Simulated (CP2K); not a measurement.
# C7H13N (SMILES CCCCCCC#N): a chain of runs

Wanted: a geometry optimisation (singlet C7H13N, PM6), then energy and forces (doublet C7H13N+, PM6), then a structure relaxation (doublet C7H13N+, PM6) of C7H13N. 

Program for the calculation: CP2K 2026.2.

4 further runs of the same task are left out: 1 that didn't finish, 3 set aside as unsound or not needed.

**The experiment to reproduce.**

CRC Handbook of Chemistry and Physics quotes, for the gas at 298.15 K: heat of formation -7.4 kcal/mol.

How close the calculation comes is told below.

### 1 The structure to begin with

The species is C7H13N (21 atoms), meant as a singlet with charge 0. SMILES: `CCCCCCC#N`. The coordinates come from a GFN2-xTB relaxation. This is one conformer, not always the lowest. The run starts from this shape.

Some bond lengths: C1–C2 1.524 Å, C2–C3 1.527 Å, C3–C4 1.528 Å, C4–C5 1.529 Å, C5–C6 1.535 Å, C6–C7 1.440 Å, C7–N8 1.143 Å, C1–H9 1.087 Å, C1–H10 1.088 Å, C1–H11 1.088 Å, C2–H12 1.092 Å, C2–H13 1.092 Å, C3–H14 1.093 Å, C3–H15 1.092 Å, C4–H16 1.093 Å, C4–H17 1.093 Å. Some angles: C1–C2–C3 111.8°, C2–C3–C4 111.7°, C3–C4–C5 113.4°, C4–C5–C6 113.1°, C5–C6–C7 111.1°, C6–C7–N8 179.1°, C1–C2–H12 109.4°, C1–C2–H13 109.5°, C3–C2–H12 109.3°, C3–C2–H13 109.2°.

### 2 A geometry optimisation at PM6 (run 1)

The input, gas.inp:

```
&global
 project gas
 run_type GEO_OPT
 print_level LOW
&end global

&force_eval
 method QS
 &dft
  charge 0
  multiplicity 1
  &qs
   method PM6
   eps_default 1.0E-10
   &se
    &coulomb
     cutoff [angstrom] 50
     rc_range [angstrom] 0
    &end coulomb
    &exchange
     cutoff [angstrom] 50
     rc_range [angstrom] 0
    &end exchange
   &end se
  &end qs
  &poisson
   periodic NONE
   poisson_solver ANALYTIC
  &end poisson
  &scf
   scf_guess ATOMIC
   eps_scf 1.0E-06
   max_scf 100
   added_mos 2
   &diagonalization
    algorithm STANDARD
   &end diagonalization
   &mixing
    method DIRECT_P_MIXING
    alpha 0.4
   &end mixing
  &end scf
  &print
   &moments
    periodic F
    reference COM
    max_moment 1
   &end moments
   &mulliken OFF
   &end mulliken
   &hirshfeld OFF
   &end hirshfeld
  &end print
 &end dft
 &subsys
  &cell
   abc [angstrom] 14.4 17.4 13.7
   periodic NONE
  &end cell
  &coord
   C     -0.938410    -2.986970     0.062310
   C      0.012670    -1.946980    -0.516810
   C     -0.418010    -0.525580    -0.161880
   C      0.536540     0.516360    -0.742360
   C      0.059090     1.955090    -0.542730
   C      0.089730     2.400590     0.926010
   C      1.430120     2.363400     1.451590
   N      2.500070     2.334020     1.852830
   H     -0.617720    -3.990470    -0.206690
   H     -1.946850    -2.835960    -0.317560
   H     -0.967640    -2.916350     1.147570
   H      0.047930    -2.053200    -1.603550
   H      1.020520    -2.122340    -0.134360
   H     -1.425460    -0.349140    -0.548630
   H     -0.456020    -0.435290     0.925820
   H      0.640960     0.335270    -1.814870
   H      1.524460     0.398520    -0.290820
   H     -0.963140     2.056450    -0.914800
   H      0.696210     2.625540    -1.124600
   H     -0.541620     1.751870     1.538050
   H     -0.283420     3.425160     1.015490
  &end coord
  &topology
   &center_coordinates
   &end center_coordinates
  &end topology
 &end subsys
&end force_eval

&motion
 &geo_opt
  optimizer BFGS
  max_iter 100
  max_force 4.5E-04
  rms_force 3.0E-04
 &end geo_opt
 &print
  &trajectory
   &each
    geo_opt 1
   &end each
  &end trajectory
  &forces ON
   &each
    geo_opt 1
   &end each
  &end forces
  &restart OFF
  &end restart
  &restart_history OFF
  &end restart_history
 &end print
&end motion
```

On the command line:

```bash
$ OMP_NUM_THREADS=1 cp2k.psmp -i gas.inp -o gas.out
```

Output:

```text
CP2K| version string:                                       CP2K version 2026.2
[...]
 GLOBAL| Method name                                                        CP2K
[...]
 GLOBAL| Run type                                                        GEO_OPT
[...]
                             - Atoms:                                         21
[...]
                             - Spherical basis functions:                     45
[...]
 Number of electrons:                                                         46
[...]
     1 P_Mix/Diag. 0.40E+00    0.0     0.92210101       -30.5717250805 -3.06E+01
[...]
  *** SCF run converged in    17 steps ***
[...]
 ENERGY| Total FORCE_EVAL ( QS ) energy [hartree]            -44.605397564482203
[...]
 OPT| Step number                                                              0
[...]
 OPT| Total energy [hartree]                                      -44.6053975645
[...]
 OPT| Step number                                                             40
[...]
 OPT| Total energy [hartree]                                      -44.6088572806
[...]
 OPT| Step number                                                             41
[...]
 OPT| Total energy [hartree]                                      -44.6088578346
[...]
 ***                    GEOMETRY OPTIMIZATION COMPLETED                      ***
[...]
     8 DIIS/Diag.  0.35E-06    0.0     0.00000054       -44.6088578346 -6.59E-12
  *** SCF run converged in     8 steps ***
  Core-core repulsion energy [eV]:                           4736.64019711870969
  Core Hamiltonian energy [eV]:                             -1918.11552216995051
  Two-electron integral energy [eV]:                        -8064.78685777677856
  Electronic energy [eV]:                                   -5950.50895105833933
  Total energy [eV]:                                        -1213.86875393962964
  Atomic reference energy [eV]:                              1213.71817313612360
  Heat of formation [kcal/mol]:                                -3.47247609694328
[...]
 SE_DIPOLE| Moment [Debye]          3.55588975       0.60447676       1.38139762
 SE_DIPOLE| Derivative [a.u.]       0.00000000       0.00000000       0.00000000
 ENERGY| Total FORCE_EVAL ( QS ) energy [hartree]            -44.608857834591930
[...]
```

It took 1.6 s on 1 thread of Intel Xeon 6975P-C (Granite Rapids), shared host; peak memory 0.19 GiB.

Steps, from the record of the run:

```
step  energy from the first frame kept (eV)  largest force (eV/Å)
   1                                 0.0000                0.3837
   3                                -0.0124                0.0646
   5                                -0.0132                0.0320
   7                                -0.0139                0.0505
   9                                -0.0142                0.0201
  11                                -0.0146                0.0345
  13                                -0.0149                0.0193
  15                                -0.0153                0.0348
  17                                -0.0159                0.0208
  19                                -0.0163                0.0261
  21                                -0.0166                0.0110
  23                                -0.0168                0.0202
  25                                -0.0169                0.0089
  27                                -0.0171                0.0294
  29                                -0.0172                0.0137
  31                                -0.0173                0.0103
  33                                -0.0174                0.0151
  35                                -0.0175                0.0114
  37                                -0.0177                0.0201
  39                                -0.0179                0.0167
  41                                -0.0179                0.0072
  42                                -0.0179                0.0072
```

After the run. Some bond lengths: C1–C2 1.527 Å, C2–C3 1.535 Å, C3–C4 1.534 Å, C4–C5 1.534 Å, C5–C6 1.538 Å, C6–C7 1.453 Å, C7–N8 1.156 Å, C1–H9 1.096 Å, C1–H10 1.096 Å, C1–H11 1.096 Å, C2–H12 1.108 Å, C2–H13 1.108 Å, C3–H14 1.107 Å, C3–H15 1.107 Å, C4–H16 1.108 Å, C4–H17 1.109 Å. Some angles: C1–C2–C3 111.7°, C2–C3–C4 111.4°, C3–C4–C5 112.7°, C4–C5–C6 113.1°, C5–C6–C7 111.9°, C6–C7–N8 180.0°, C1–C2–H12 109.8°, C1–C2–H13 109.6°, C3–C2–H12 109.9°, C3–C2–H13 109.9°.

### 3 The doublet cation: energy and forces at PM6 (run 2)

The input, gas.inp:

```
&GLOBAL
  PROJECT gas
  RUN_TYPE ENERGY_FORCE
  PRINT_LEVEL MEDIUM
&END
&FORCE_EVAL
  METHOD QS
  &DFT
    CHARGE 1
    MULTIPLICITY 2
    UNRESTRICTED_KOHN_SHAM T
    &QS
      METHOD PM6
      EPS_DEFAULT 1.0E-10
      &SE
        &COULOMB
          CUTOFF [angstrom] 50
          RC_RANGE [angstrom] 0
        &END
        &EXCHANGE
          CUTOFF [angstrom] 50
          RC_RANGE [angstrom] 0
        &END
      &END
    &END
    &POISSON
      PERIODIC NONE
      POISSON_SOLVER ANALYTIC
    &END
    &SCF
      SCF_GUESS ATOMIC
      EPS_SCF 1.0E-06
      MAX_SCF 150
      &DIAGONALIZATION
        ALGORITHM STANDARD
      &END
      &MIXING
        METHOD DIRECT_P_MIXING
        ALPHA 0.4
      &END
    &END
    &PRINT
      &MOMENTS
        PERIODIC F
        REFERENCE COM
        MAX_MOMENT 1
      &END
      &MO ON
        ENERGIES T
        OCCUPATION_NUMBERS T
        NDIGITS 6
        &EACH
          QS_SCF 0
        &END
        ADD_LAST NUMERIC
      &END
      &HIRSHFELD OFF
      &END
    &END
  &END
  # structure
  &SUBSYS
    # box in angstrom
    &CELL
      ABC 14.6 17.4 13.6
      PERIODIC NONE
    &END
    &COORD
      C      5.959922     5.982707     6.888071
      C      6.924201     7.021378     6.320326
      C      6.446145     8.453454     6.599900
      C      7.454793     9.489129     6.087236
      C      6.994180    10.932272     6.326619
      C      7.074503    11.354456     7.803404
      C      8.449242    11.478776     8.258123
      N      9.542591    11.577106     8.619640
      H      6.302280     4.964752     6.668952
      H      4.954652     6.088061     6.465123
      H      5.868736     6.068661     7.976935
      H      7.038339     6.869172     5.229103
      H      7.932714     6.868692     6.753229
      H      5.459388     8.617107     6.126341
      H      6.284728     8.587553     7.686835
      H      7.623669     9.339221     5.002146
      H      8.441596     9.323832     6.564922
      H      5.951988    11.061079     5.972364
      H      7.607861    11.620380     5.709956
      H      6.535415    10.613808     8.441418
      H      6.544246    12.324160     7.950784
    &END
    &TOPOLOGY
      &CENTER_COORDINATES
      &END
    &END
  &END
  &PRINT
    &FORCES ON
    &END
  &END
&END
```

On the command line:

```bash
$ OMP_NUM_THREADS=1 cp2k.psmp -i gas.inp -o gas.out
```

Output:

```text
CP2K| version string:                                       CP2K version 2026.2
[...]
 GLOBAL| Method name                                                        CP2K
[...]
 GLOBAL| Run type                                                   ENERGY_FORCE
[...]
                             - Atoms:                                         21
[...]
                             - Spherical basis functions:                     45
[...]
 Number of electrons:                                                         23
[...]
     1 P_Mix/Diag. 0.40E+00    0.0     0.47133439       -30.3714394780 -3.04E+01
[...]
    42 DIIS/Diag.  0.20E-06    0.0     0.00000098       -44.2054790573 -3.33E-12
  *** SCF run converged in    42 steps ***
  Core-core repulsion energy [eV]:                           4736.63999923671508
  Core Hamiltonian energy [eV]:                             -1902.23893471085262
  Two-electron integral energy [eV]:                        -8074.58664743261306
  Electronic energy [eV]:                                   -5939.53225842715892
  Total energy [eV]:                                        -1202.89225919044407
  Atomic reference energy [eV]:                              1213.71817313612360
  Heat of formation [kcal/mol]:                               249.65152614820801
[...]
 SE_DIPOLE| Moment [Debye]          5.67959426       6.46194747       3.99386190
 SE_DIPOLE| Derivative [a.u.]       0.00000000       0.00000000       0.00000000
 ENERGY| Total FORCE_EVAL ( QS ) energy [hartree]            -44.205479057276705
 FORCES| Atomic forces [hartree/bohr]
 FORCES|   Atom     x               y               z               |f|
 FORCES|      1  1.34382844E-02  1.20960823E-02 -1.00559389E-02   2.06887554E-02
 FORCES|      2 -5.36820925E-02  2.75438136E-02  3.40027578E-02   6.92576080E-02
 FORCES|      3  7.65225575E-02 -2.76460153E-02 -4.55775598E-02   9.32594120E-02
 FORCES|      4 -3.25076833E-02 -1.78852355E-03  1.94681230E-02   3.79335749E-02
 FORCES|      5 -1.37026374E-03 -5.93649496E-03  2.90250495E-03   6.74863913E-03
 FORCES|      6  1.94166558E-03 -4.62556067E-03 -1.32551961E-03   5.18872614E-03
 FORCES|      7  3.78749350E-03  8.08528846E-04  1.25051577E-03   4.06971935E-03
 FORCES|      8 -3.37133524E-03 -8.41531845E-04 -1.31509076E-03   3.71531168E-03
 FORCES|      9 -1.68028150E-04 -4.67534150E-03 -2.80198600E-04   4.68674331E-03
 FORCES|     10 -5.13244468E-03 -2.53972167E-03  3.05130720E-04   5.73456880E-03
 FORCES|     11 -2.09222951E-03 -1.71111354E-03  4.05670243E-03   4.87464547E-03
 FORCES|     12  1.14064375E-02 -5.37739420E-03 -1.43374403E-02   1.90941190E-02
 FORCES|     13  1.78245584E-02 -3.44582559E-03 -4.12444156E-03   1.86171860E-02
[...]
```

Run time: 0.88 s. Hardware: 1 thread of Intel Xeon 6975P-C (Granite Rapids), shared host; peak memory 0.19 GiB.

### 4 The doublet cation: a structure relaxation at PM6 (run 3)

The input, molecule.inp:

```
&GLOBAL
 PROJECT molecule
 RUN_TYPE GEO_OPT
 PRINT_LEVEL LOW
&END

&MOTION
 &GEO_OPT
  OPTIMIZER BFGS
  MAX_ITER 100
  MAX_FORCE 4.5E-04
  RMS_FORCE 3.0E-04
 &END
 &PRINT
  &TRAJECTORY
   &EACH
    GEO_OPT 1
   &END
  &END
  &FORCES ON
   &EACH
    GEO_OPT 1
   &END
  &END
  &RESTART OFF
  &END
  &RESTART_HISTORY OFF
  &END
 &END
&END

&FORCE_EVAL
 METHOD QS
 &DFT
  CHARGE 1
  MULTIPLICITY 2
  UKS T
  &QS
   METHOD PM6
   EPS_DEFAULT 1.0E-10
   &SE
    &COULOMB
     CUTOFF [angstrom] 50
     RC_RANGE [angstrom] 0
    &END
    &EXCHANGE
     CUTOFF [angstrom] 50
     RC_RANGE [angstrom] 0
    &END
   &END
  &END
  &POISSON
   PERIODIC NONE
   POISSON_SOLVER ANALYTIC
  &END
  &SCF
   SCF_GUESS ATOMIC
   EPS_SCF 1.0E-06
   MAX_SCF 150
   &DIAGONALIZATION
    ALGORITHM STANDARD
   &END
   &MIXING
    METHOD DIRECT_P_MIXING
    ALPHA 0.4
   &END
  &END
  &PRINT
   &MOMENTS
    PERIODIC F
    REFERENCE COM
    MAX_MOMENT 1
   &END
   &MULLIKEN OFF
   &END
   &HIRSHFELD OFF
   &END
  &END
 &END
 &SUBSYS
  &CELL
   ABC 14.6 17.4 13.6
   PERIODIC NONE
  &END
  &COORD
   C      5.959922     5.982707     6.888071
   C      6.924201     7.021378     6.320326
   C      6.446145     8.453454     6.599900
   C      7.454793     9.489129     6.087236
   C      6.994180    10.932272     6.326619
   C      7.074503    11.354456     7.803404
   C      8.449242    11.478776     8.258123
   N      9.542591    11.577106     8.619640
   H      6.302280     4.964752     6.668952
   H      4.954652     6.088061     6.465123
   H      5.868736     6.068661     7.976935
   H      7.038339     6.869172     5.229103
   H      7.932714     6.868692     6.753229
   H      5.459388     8.617107     6.126341
   H      6.284728     8.587553     7.686835
   H      7.623669     9.339221     5.002146
   H      8.441596     9.323832     6.564922
   H      5.951988    11.061079     5.972364
   H      7.607861    11.620380     5.709956
   H      6.535415    10.613808     8.441418
   H      6.544246    12.324160     7.950784
  &END
  &TOPOLOGY
   &CENTER_COORDINATES
   &END
  &END
 &END
&END
```

On the command line:

```bash
$ OMP_NUM_THREADS=1 cp2k.psmp molecule.inp > molecule.out
```

Output:

```text
CP2K| version string:                                       CP2K version 2026.2
 CP2K| Input file name                                              molecule.inp

[... 204 lines left out ...]
  *** SCF run converged in    20 steps ***
[... 311 lines left out ...]
 OPT| Maximum gradient is converged                                           NO
[... 364 lines left out ...]
 OPT| Maximum step size is converged                                          NO
[... 335 lines left out ...]
 SE_DIPOLE| Moment [Debye]          7.17098418       4.85063216       3.13082422
[... 337 lines left out ...]
  Heat of formation [kcal/mol]:                               220.06302347556669
[... 309 lines left out ...]
 OPT| RMS gradient is converged                                               NO
[... 346 lines left out ...]
 OPT| RMS step size is converged                                              NO
[... 340 lines left out ...]
 OPT| Total energy [hartree]                                      -44.2555301078
[... 302 lines left out ...]
 write_final_structure: Done!
[... 27 lines left out ...]
 -------------------------------------------------------------------------------
```

Wall time 5.7 s (1 thread of Intel Xeon 6975P-C (Granite Rapids), shared host); peak memory 0.19 GiB.

The iterations ended before the threshold was met.

### 5 What came out

| quantity | value |
| --- | --- |
| run 1, PM6: total energy at the end | -44.60886 Eh |
| run 1, PM6: dipole moment | 3.86 D |
| run 1, PM6: heat of formation | -3.5 kcal/mol |
| doublet cation, run 2: total energy | -44.20548 Eh |
| doublet cation, run 2: HOMO energy (highest over α and β) | -15.62 eV |
| doublet cation, run 2: heat of formation at this unrelaxed shape | 249.7 kcal/mol |
| doublet cation, run 2: largest force on an atom | 4.796 eV/Å |
| doublet cation, run 3 | no result (not converged) |

In words: The optimisation (run 1, PM6) took 41 steps. The measured heat of formation at 298 K is -7.4 kcal/mol (CRC Handbook of Chemistry and Physics); the method is off by +3.9 kcal/mol. 1 of the 3 runs did not end normally.
